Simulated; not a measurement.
# Molecular dynamics of SiH4W4O12

Input:

```yaml
accuracy: low
crystal:
  lattice:
    - [5.382786, 0.0, 0.0]
    - [0.0, 7.612409, 0.0]
    - [0.0, 0.0, 17.03709]
  atoms:
    - { symbol: W, position: [0.0, 0.0, 0.0586955] }
    - { symbol: O, position: [0.0, 0.25, 0.0586955] }
    - { symbol: O, position: [0.70089424, -0.0001298, 0.02063737] }
    - { symbol: O, position: [-0.04126637, -2.401e-05, 0.15938398] }
    - { symbol: W, position: [0.15685689, -0.00019001, 0.28987545] }
    - { symbol: O, position: [0.06098553, 0.24912342, 0.27791816] }
    - { symbol: O, position: [0.22156575, -0.0004199, 0.38839929] }
    - { symbol: O, position: [0.44524636, 4.168e-05, 0.24539548] }
    - { symbol: W, position: [0.0, 0.5, 0.0586955] }
    - { symbol: O, position: [0.0, 0.75, 0.0586955] }
    - { symbol: O, position: [0.69839521, 0.50006571, 0.02303354] }
    - { symbol: O, position: [-0.03278052, 0.50000829, 0.15965216] }
    - { symbol: W, position: [0.15057612, 0.49988323, 0.29178521] }
    - { symbol: O, position: [0.06083573, 0.75058199, 0.27773852] }
    - { symbol: O, position: [0.18994162, 0.50009931, 0.39145645] }
    - { symbol: O, position: [0.44865143, 0.49970235, 0.25449387] }
    - { symbol: Si, position: [0.62766594, 0.85477005, 0.55416112] }
    - { symbol: H, position: [0.82717589, 0.8807115, 0.4941793] }
    - { symbol: H, position: [0.49940578, 1.02444809, 0.57144493] }
    - { symbol: H, position: [0.44410049, 0.72004857, 0.528477] }
    - { symbol: H, position: [0.74554072, 0.79297879, 0.62938526] }
basis:
  ecutwfc: 420.0
kpoints:
  mp_grid: { grid: [2, 1, 1] }
hamiltonian:
  xc: pbe
  pseudopotentials: { kind: paw, paw: { folder: soft_1 } }
scf:
  occupations: { method: fermi_dirac, width: 0.02 }
  lower_state_search: "off"
  max_iter: 96
md:
  timestep: 0.5
  n_steps: 200
  ensemble: nvt_nose_hoover
  temperature: 500.0
  initial_velocities: zero
  seed: 804109
  nose_hoover: { tau: 100.0, chain_length: 1 }
  constraints: [{ sites: [0, 1, 8, 9] }]
```

Run as:

```bash
$ dft run input.yaml --threads 1 --pin off --max-ram 3072MiB --backend cpu --events-out ev --progress --plain --runs-dir out
```

It starts from a partly relaxed structure (largest force component 0.45 eV/Å).

Output, in part (step lines):

```
md step     0: t =     0.00 fs  T =     0.0 K  F+E_penalty+E_count = -49049.19525348 eV  E_kin = 0.000000 eV  conserved = -49049.19525348 eV  (17 SCF iters)
md step     1: t =     0.50 fs  T =     0.0 K  F+E_penalty+E_count = -49049.19532976 eV  E_kin = 0.000076 eV  conserved = -49049.19525386 eV  (5 SCF iters)
md step     2: t =     1.00 fs  T =     0.1 K  F+E_penalty+E_count = -49049.19555261 eV  E_kin = 0.000298 eV  conserved = -49049.19525494 eV  (5 SCF iters)
md step     3: t =     1.50 fs  T =     0.3 K  F+E_penalty+E_count = -49049.19590488 eV  E_kin = 0.000648 eV  conserved = -49049.19525660 eV  (5 SCF iters)
md step     4: t =     2.00 fs  T =     0.5 K  F+E_penalty+E_count = -49049.19636041 eV  E_kin = 0.001102 eV  conserved = -49049.19525863 eV  (5 SCF iters)
md step     5: t =     2.50 fs  T =     0.7 K  F+E_penalty+E_count = -49049.19688732 eV  E_kin = 0.001627 eV  conserved = -49049.19526078 eV  (3 SCF iters)
md step     6: t =     3.00 fs  T =     1.0 K  F+E_penalty+E_count = -49049.19745190 eV  E_kin = 0.002190 eV  conserved = -49049.19526279 eV  (4 SCF iters)
md step     7: t =     3.50 fs  T =     1.3 K  F+E_penalty+E_count = -49049.19802261 eV  E_kin = 0.002760 eV  conserved = -49049.19526443 eV  (2 SCF iters)
[... lines left out ...]
md step   199: t =    99.50 fs  T =     9.0 K  F+E_penalty+E_count = -49049.20545344 eV  E_kin = 0.019732 eV  conserved = -49049.19526453 eV  (3 SCF iters)
md step   200: t =   100.00 fs  T =     9.0 K  F+E_penalty+E_count = -49049.20520494 eV  E_kin = 0.019679 eV  conserved = -49049.19526424 eV  (6 SCF iters)
```

The steps, from the saved trajectory:

```tsv
time (fs)	T (K)	potential energy less start (eV)	conserved less start (meV/atom)
0	0	0.000	0.00
3	1	-0.002	0.00
6	2	-0.005	0.00
9	3	-0.007	0.00
12	3	-0.006	0.00
15	1	-0.002	0.00
18	1	-0.001	0.00
21	1	-0.003	0.00
24	3	-0.006	0.00
27	4	-0.008	0.00
30	3	-0.006	0.00
33	2	-0.003	0.00
36	1	-0.001	0.00
39	2	-0.003	0.00
42	3	-0.007	0.00
45	4	-0.008	0.00
48	4	-0.007	0.00
51	2	-0.004	0.00
54	1	-0.001	0.00
57	3	-0.004	0.00
60	4	-0.007	0.00
63	5	-0.009	0.00
66	5	-0.008	0.00
69	3	-0.004	0.00
72	3	-0.003	0.00
75	4	-0.005	0.00
78	6	-0.008	0.00
81	7	-0.011	0.00
84	7	-0.009	0.00
87	5	-0.005	0.00
90	4	-0.002	0.00
93	5	-0.004	0.00
96	8	-0.009	0.00
99	9	-0.010	0.00
```

The run went to its last step. The conserved energy stayed within 0.00096 meV per atom of its start (net change -0.00052 meV per atom), so the integration is sound. The mean temperature of the second half is 99 % below the set value. A run of 0.1 ps of so small a system gives no equilibrium averages. Limits of this set-up: coarse k mesh, slab without dipole correction, no dispersion correction for a molecule that may bind weakly, low accuracy level.

Mean squared displacements from the first frame to the last: W 0.00 Å², O 0.00 Å², Si 0.00 Å², H 0.08 Å².

Last frame:

```xyz
21
Lattice="5.3828 0.0000 0.0000 0.0000 7.6124 0.0000 0.0000 0.0000 17.0371" Properties=species:S:1:pos:R:3
W 0.000 0.000 1.000
O 0.000 1.903 1.000
O 3.789 -0.001 0.333
O -0.244 0.000 2.706
W 0.838 -0.002 4.937
O 0.320 1.895 4.730
O 1.204 -0.004 6.611
O 2.381 -0.002 4.160
W 0.000 3.806 1.000
O 0.000 5.709 1.000
O 3.765 3.807 0.394
O -0.175 3.806 2.718
W 0.804 3.806 4.963
O 0.317 5.715 4.729
O 0.999 3.807 6.663
O 2.414 3.806 4.342
Si 3.341 6.508 9.459
H 4.145 6.884 8.273
H 2.577 7.692 9.945
H 2.404 5.402 9.123
H 4.258 6.062 10.548
```

Run time: 14 min on 1 thread of AMD EPYC 7R43 64-Core Processor (Zen 3), on a shared host, peak memory 0.94 GiB.
